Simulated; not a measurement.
# YbPd: stress in a strained cell, part 2 of 2

Aim: deform YbPd (z strained by -3 % at fixed volume) and compute stress, forces and field gradients with LAPW, PAW and all-electron datasets made for the crystal.

DFT LDA; a Materials Project cell. «Crystal datasets» are all-electron PAW datasets made for this crystal.

### 5 Datasets made for this crystal

The input, input.yaml:

```yaml
crystal:
  lattice:
    - [3.5058278527, 0.0, 0.0]
    - [0.0, 3.5058278527, 0.0]
    - [0.0, 0.0, 3.3492548]
  atoms:
    - { symbol: Yb, position: [0.5, 0.5, 0.5] }
    - { symbol: Pd, position: [0.0, 0.0, 0.0] }
kpoints:
  mp_grid: { grid: [12, 12, 12] }
scf:
  occupations: { method: fermi_dirac, width: 0.03 }
hamiltonian:
  xc: lda
  pseudopotentials: { kind: all_electron, datasets: crystal }
output:
  forces: true
  stress: true
  eigenvalues: true
  efg: { contact_densities: true }
```

Started as:

```sh
dft run input.yaml --threads 1 --pin off --max-ram 3072MiB --backend cpu --events-out ev --progress --plain --runs-dir out
```

The program printed:

```text
hamiltonian.pseudopotentials.datasets: crystal makes datasets for this crystal and solves the spheres of its atoms anew in each pass: cutoff 300.0 eV, the density's 1500.0 eV; for an error of 0.50 meV an atom under PBE, 1.0 meV for the cell; an energy difference from a run of another recipe may be off by several times the error for the cell, under r2SCAN by more, where some 0.1 meV an atom stays at smaller errors; Pd in spheres of 1.376 Å, 18 of its electrons in bands; Yb in spheres of 1.376 Å, 24 of its electrons in bands
Pd, Yb: output.efg is read without spin–orbit coupling, which moves field gradients at and beside such atoms by some per cent and up to a factor of two; PAW files take it under magnetization.noncollinear and magnetization.spin_orbit
Engine: dft
Pseudopotentials: kind: all_electron
Pseudopotential: Yb, paw, valence charge 24, recommended cutoff 300 eV (normal), Koelling and Harmon's equation, gaussian nucleus
Pseudopotential: Pd, paw, valence charge 18, recommended cutoff 300 eV (normal), Koelling and Harmon's equation, gaussian nucleus
Functional definition: SPW92
  exchange = slater_x
  correlation = pw_c
Crystal: 2 atoms, lattice volume = 41.165 Å³
Basis set: ecut = 300 eV, 477 PW (Γ)
Bands: 26, of which v1, the nominal top of the filled ones, is band 21 counted from 1 (20 counted from 0)
Symmetry: 16 space group operations
Space group: P4/mmm (ITA 123), of the structure as read, at distance tolerance 3.5e-5 Å
k-points: 196 of 1728
Non-local potential: Yb, projectors of the file, l = 0: 2, l = 1: 2, l = 2: 1, l = 3: 2
Non-local potential: Pd, projectors of the file, l = 0: 2, l = 1: 2, l = 2: 2
PAW form: soft (Blöchl's): semilocal exchange-correlation on the pseudo side does not see the compensation charge
PAW one-centre angular grid: Yb, 590 points (default); XC on its mesh's 1827 points in the sphere
PAW one-centre angular grid: Pd, 590 points (default); XC on its mesh's 1877 points in the sphere
Initial density: superposition of atomic densities (neutral atoms: chi_scale 0, normalization atom)
Initial wavefunctions: pseudopotential atomic-orbital guess
Functional: x = slater, c = lda
iter 1 solved again at ethr=1.00e-1 eV; its pass at ethr=1.00e-1 eV (dr2=5.64e1 eV) is discarded
SCF iter   1: F=—  HF=-519493.177149 eV  |F-HF|=—  |Δ(HF+E_count)|=         —  Δρ=3.37e-1  dr2=5.80e1  ethr=1.00e-1  ⟨swp⟩=2.0  Hψ=24901  notcnv=0
preconditioner: auto → Kerker (q_TF=auto, 2.737 Å⁻¹)  [metal: Δε(μ)=0.001 eV  Ē_g=8.539 eV  σ=0.030 eV  W_gap=0.01  n_scr=18 (ndim 8)  ℏωp=32.7 eV  f_vac=0.000  D(μ)=37.80/eV (n_scr^D=1476)]
SCF iter   2: F=—  HF=-519529.178468 eV  |F-HF|=—  |Δ(HF+E_count)|=    3.60e1  Δρ=2.57e-1  dr2=3.08e1  ethr=1.00e-1  ⟨swp⟩=3.1  Hψ=13380  notcnv=0  defer=3  recentre
SCF iter   3: F=—  HF=-519497.072174 eV  |F-HF|=—  |Δ(HF+E_count)|=    3.21e1  Δρ=1.31e-1  dr2=7.42e0  ethr=7.33e-2  ⟨swp⟩=3.0  Hψ=12641  notcnv=0  defer=1
SCF iter   4: F=—  HF=-519491.285805 eV  |F-HF|=—  |Δ(HF+E_count)|=    5.79e0  Δρ=8.83e-2  dr2=3.40e0  ethr=1.77e-2  ⟨swp⟩=3.0  Hψ=10808  notcnv=0
SCF iter   5: F=—  HF=-519489.074511 eV  |F-HF|=—  |Δ(HF+E_count)|=    2.21e0  Δρ=3.15e-2  dr2=4.25e-1  ethr=8.09e-3  ⟨swp⟩=3.0  Hψ=11590  notcnv=0  defer=1
SCF iter   6: F=—  HF=-519489.105370 eV  |F-HF|=—  |Δ(HF+E_count)|=   3.09e-2  Δρ=2.17e-2  dr2=1.86e-1  ethr=1.01e-3  ⟨swp⟩=3.1  Hψ=10933  notcnv=0  defer=4
SCF iter   7: F=—  HF=-519489.069007 eV  |F-HF|=—  |Δ(HF+E_count)|=   3.64e-2  Δρ=1.34e-2  dr2=6.98e-2  ethr=4.44e-4  ⟨swp⟩=2.5  Hψ=10381  notcnv=0  defer=3
SCF iter   8: F=—  HF=-519489.062317 eV  |F-HF|=—  |Δ(HF+E_count)|=   6.69e-3  Δρ=1.09e-2  dr2=7.27e-2  ethr=1.66e-4  ⟨swp⟩=3.0  Hψ=12174  notcnv=0  defer=3
iter 9 solved again at ethr=6.95e-6 eV; its pass at ethr=1.66e-4 eV (dr2=2.92e-3 eV) is discarded
SCF iter   9: F=—  HF=-519489.058741 eV  |F-HF|=—  |Δ(HF+E_count)|=   3.58e-3  Δρ=2.56e-3  dr2=2.84e-3  ethr=6.95e-6  ⟨swp⟩=2.1  Hψ=19630  notcnv=0  defer=3
SCF iter  10: F=—  HF=-519489.058441 eV  |F-HF|=—  |Δ(HF+E_count)|=   2.99e-4  Δρ=1.37e-3  dr2=8.46e-4  ethr=6.76e-6  ⟨swp⟩=2.1  Hψ=9285  notcnv=0  defer=2
SCF iter  11: F=—  HF=-519489.058929 eV  |F-HF|=—  |Δ(HF+E_count)|=   4.88e-4  Δρ=3.38e-3  dr2=6.95e-3  ethr=2.01e-6  ⟨swp⟩=3.0  Hψ=9738  notcnv=0  defer=2
SCF iter  12: F=—  HF=-519489.058169 eV  |F-HF|=—  |Δ(HF+E_count)|=   7.60e-4  Δρ=7.89e-4  dr2=2.48e-4  ethr=2.01e-6  ⟨swp⟩=3.0  Hψ=11046  notcnv=0  defer=1
SCF iter  13: F=—  HF=-519489.058294 eV  |F-HF|=—  |Δ(HF+E_count)|=   1.25e-4  Δρ=1.01e-3  dr2=5.13e-4  ethr=5.91e-7  ⟨swp⟩=3.0  Hψ=11196  notcnv=0
SCF iter  14: F=—  HF=-519489.058231 eV  |F-HF|=—  |Δ(HF+E_count)|=   6.30e-5  Δρ=4.92e-4  dr2=1.00e-4  ethr=5.91e-7  ⟨swp⟩=2.1  Hψ=9293  notcnv=0
SCF iter  15: F=—  HF=-519489.058270 eV  |F-HF|=—  |Δ(HF+E_count)|=   3.87e-5  Δρ=8.64e-4  dr2=4.17e-4  ethr=2.38e-7  ⟨swp⟩=2.4  Hψ=9370  notcnv=0  recentre
SCF iter  16: F=—  HF=-519489.058224 eV  |F-HF|=—  |Δ(HF+E_count)|=   4.62e-5  Δρ=3.46e-4  dr2=7.56e-5  ethr=2.38e-7  ⟨swp⟩=2.3  Hψ=9336  notcnv=0
SCF iter  17: F=—  HF=-519489.058218 eV  |F-HF|=—  |Δ(HF+E_count)|=   5.45e-6  Δρ=1.05e-4  dr2=5.83e-6  ethr=1.80e-7  ⟨swp⟩=2.0  Hψ=9265  notcnv=0
SCF iter  18: F=—  HF=-519489.058218 eV  |F-HF|=—  |Δ(HF+E_count)|=   7.32e-7  Δρ=1.66e-5  dr2=1.26e-7  ethr=1.39e-8  ⟨swp⟩=2.2  Hψ=9300  notcnv=0
SCF iter  19: F=-519489.058218 eV  HF=-519489.058218 eV  |F-HF|=4.42e-9  |Δ(HF+E_count)|=   1.53e-8  Δρ=4.07e-6  dr2=7.01e-9  ethr=3.00e-10  ⟨swp⟩=3.1  Hψ=10421  notcnv=0
SCF 1 converged in 19 iterations: F = -519489.058218 eV  dr2 = 7.01e-9
  Residual-converged pass: ⟨swp⟩=3.8  Hψ=12577  notcnv=0  reapply=1  max |occ|·‖R‖ = 5.3e-6 eV (tolerance 5.3e-6 eV)  dr2=7.57e-9  dr2_onsite=4.17e-9  max |Δocc| = 2.3e-10
SCF converged after 19 iterations
Free energy (F): -519489.058218 eV
Harris-Foulkes:  -519489.058218 eV  (|F-HF|=4.42e-9)
Internal energy: -519489.040818 eV  (E = F + TS)
E sigma→0 (E₀):  -519489.049518 eV
Entropy (-TS):   -0.017401 eV (-8.700 meV/atom)
Past the cutoff: the bands carry plane waves up to 1.75 times it, of which those up to 1.5 times it add -0.000523 eV an atom, each by itself; the spheres take 0.000567 eV an atom off the energy for waves past 1.75 times it
By the cutoff:   a pressure is off by up to 0.009 GPa (1.2 times the spheres' own share and the shells' term, over an atom's volume, and 0.004 GPa: a bound that held against runs at twice the plane waves)
Past the cutoffs: a stress includes 0.0051 GPa for waves and charges beyond them, in addition to the slope of what the spheres take
In the spheres:  the bands' charges fall short by 2.3e-6 e at most (sound up to 1e-3)
Fermi energy:    17.887062 eV
--- Per-component energies (eV) ---
  The terms above E_closure are by the made datasets' own strengths, without shells solved beside the bands.
--- Forces (eV/Å), atoms counted from 1 ---
  atom   1  Yb    -0.00000000    -0.00000000    -0.00000000
  atom   2  Pd     0.00000000     0.00000000     0.00000000
  max |Σ_I F_I| component: 4.73e-29 eV/Å
--- Stress (GPa, compression-positive) ---
       -6.202732      -0.000000      -0.000000
       -0.000000      -6.202732      -0.000000
       -0.000000      -0.000000      -3.870069
  P = ⅓ Tr σ = -5.4252 GPa (-54.252 kbar)
--- PAW observables at the nuclei: V_zz in 10²¹ V/m², potentials from the cell's mean, atoms counted from 1 ---
  atom   1  Yb V_zz =    +4.530661   η = 0.0000   by run symmetry: allowed
            electrostatic potential = -13559.928867 V   contact ρ = 6401936.622707 e/Å³
  atom   2  Pd V_zz =    -1.856325   η = 0.0000   by run symmetry: allowed
            electrostatic potential = -7248.024009 V   contact ρ = 862125.178923 e/Å³
--- Band table (eV; the first three rows and the last of 196) ---
  k-point 0: bands = ["-66.2284", "-33.2301", "-32.0374", "-32.0374", "-32.0117", "-5.4206", "-5.4206", "-5.3771", "11.6483", "13.9529", "13.9940", "15.4074", "15.5817", "15.5817", "17.6392", "17.6392", "17.6616", "17.6685", "17.6685", "17.6791", "17.7095", "20.4829", "20.7820", "25.0930"]
  k-point 1: bands = ["-66.2283", "-33.2291", "-32.0372", "-32.0372", "-32.0127", "-5.4180", "-5.4180", "-5.4133", "11.7864", "13.9871", "14.0677", "15.4158", "15.5538", "15.5538", "17.6449", "17.6449", "17.6649", "17.6681", "17.6773", "17.6773", "17.7170", "20.5301", "20.7178", "24.1775"]
  k-point 2: bands = ["-66.2282", "-33.2263", "-32.0369", "-32.0369", "-32.0154", "-5.5107", "-5.4109", "-5.4109", "12.1868", "14.0834", "14.2704", "15.4389", "15.4805", "15.4805", "17.6406", "17.6607", "17.6607", "17.6748", "17.7007", "17.7007", "17.7382", "20.5370", "20.5552", "23.1346"]
  k-point 195: bands = ["-66.2264", "-33.1839", "-32.0471", "-32.0471", "-32.0325", "-5.8030", "-5.6644", "-5.6644", "14.8196", "14.8196", "14.8996", "16.1667", "16.3023", "17.5128", "17.5253", "17.5253", "17.6400", "17.6678", "17.6678", "17.7215", "17.7323", "17.7323", "17.7495", "22.5715"]
```

Wall time 62 s (1 thread, shared host).

Result: pressure -5.43 GPa; no gap; Vzz Yb1 4.53 (η = 0.00), Pd2 -1.86 (η = 0.00) (10²¹ V/m²).

### 6 Stress and forces compared

Stress (GPa, compression positive):

```
          method     xx     yy     zz    yz    xz    xy
            LAPW  -6.20  -6.20  -3.87  0.00  0.00  0.00
             PAW  -6.21  -6.21  -3.87  0.00  0.00  0.00
crystal datasets  -6.20  -6.20  -3.87  0.00  0.00  0.00
```

| method | pressure (GPa) | Vzz Yb1 (10²¹ V/m²) | Vzz Pd2 (10²¹ V/m²) | SCF cycles, all passes | time |
| --- | --- | --- | --- | --- | --- |
| LAPW | -5.43 | – | – | 15 | 2.1 min |
| PAW | -5.43 | 4.44 | -1.86 | 11 | 22 s |
| crystal datasets | -5.43 | 4.53 | -1.86 | 19 | 62 s |

### 7 Outcome

The summary covers parts 1 to 2.

| quantity | value |
| --- | --- |
| pressure | LAPW -5.43, PAW -5.43, crystal datasets -5.43 GPa |
| largest shear or deviatoric stress (LAPW) | 1.55 GPa |

The largest part of the stress beyond the pressure is 1.55 GPa in size, in the zz component; the atoms are carried along and not relaxed. No run of the undeformed cell stands beside it, so the pressure holds what the given cell had before the change. PAW: stress within 0.01 GPa of LAPW. Crystal datasets: stress within 0.01 GPa of LAPW. No U acts on the open f shell, so these are results of the method and may differ from the real material's. Spin-orbit coupling is left out, though the cell holds Yb; in elements this heavy it can shift bands and gaps by tenths of an eV.
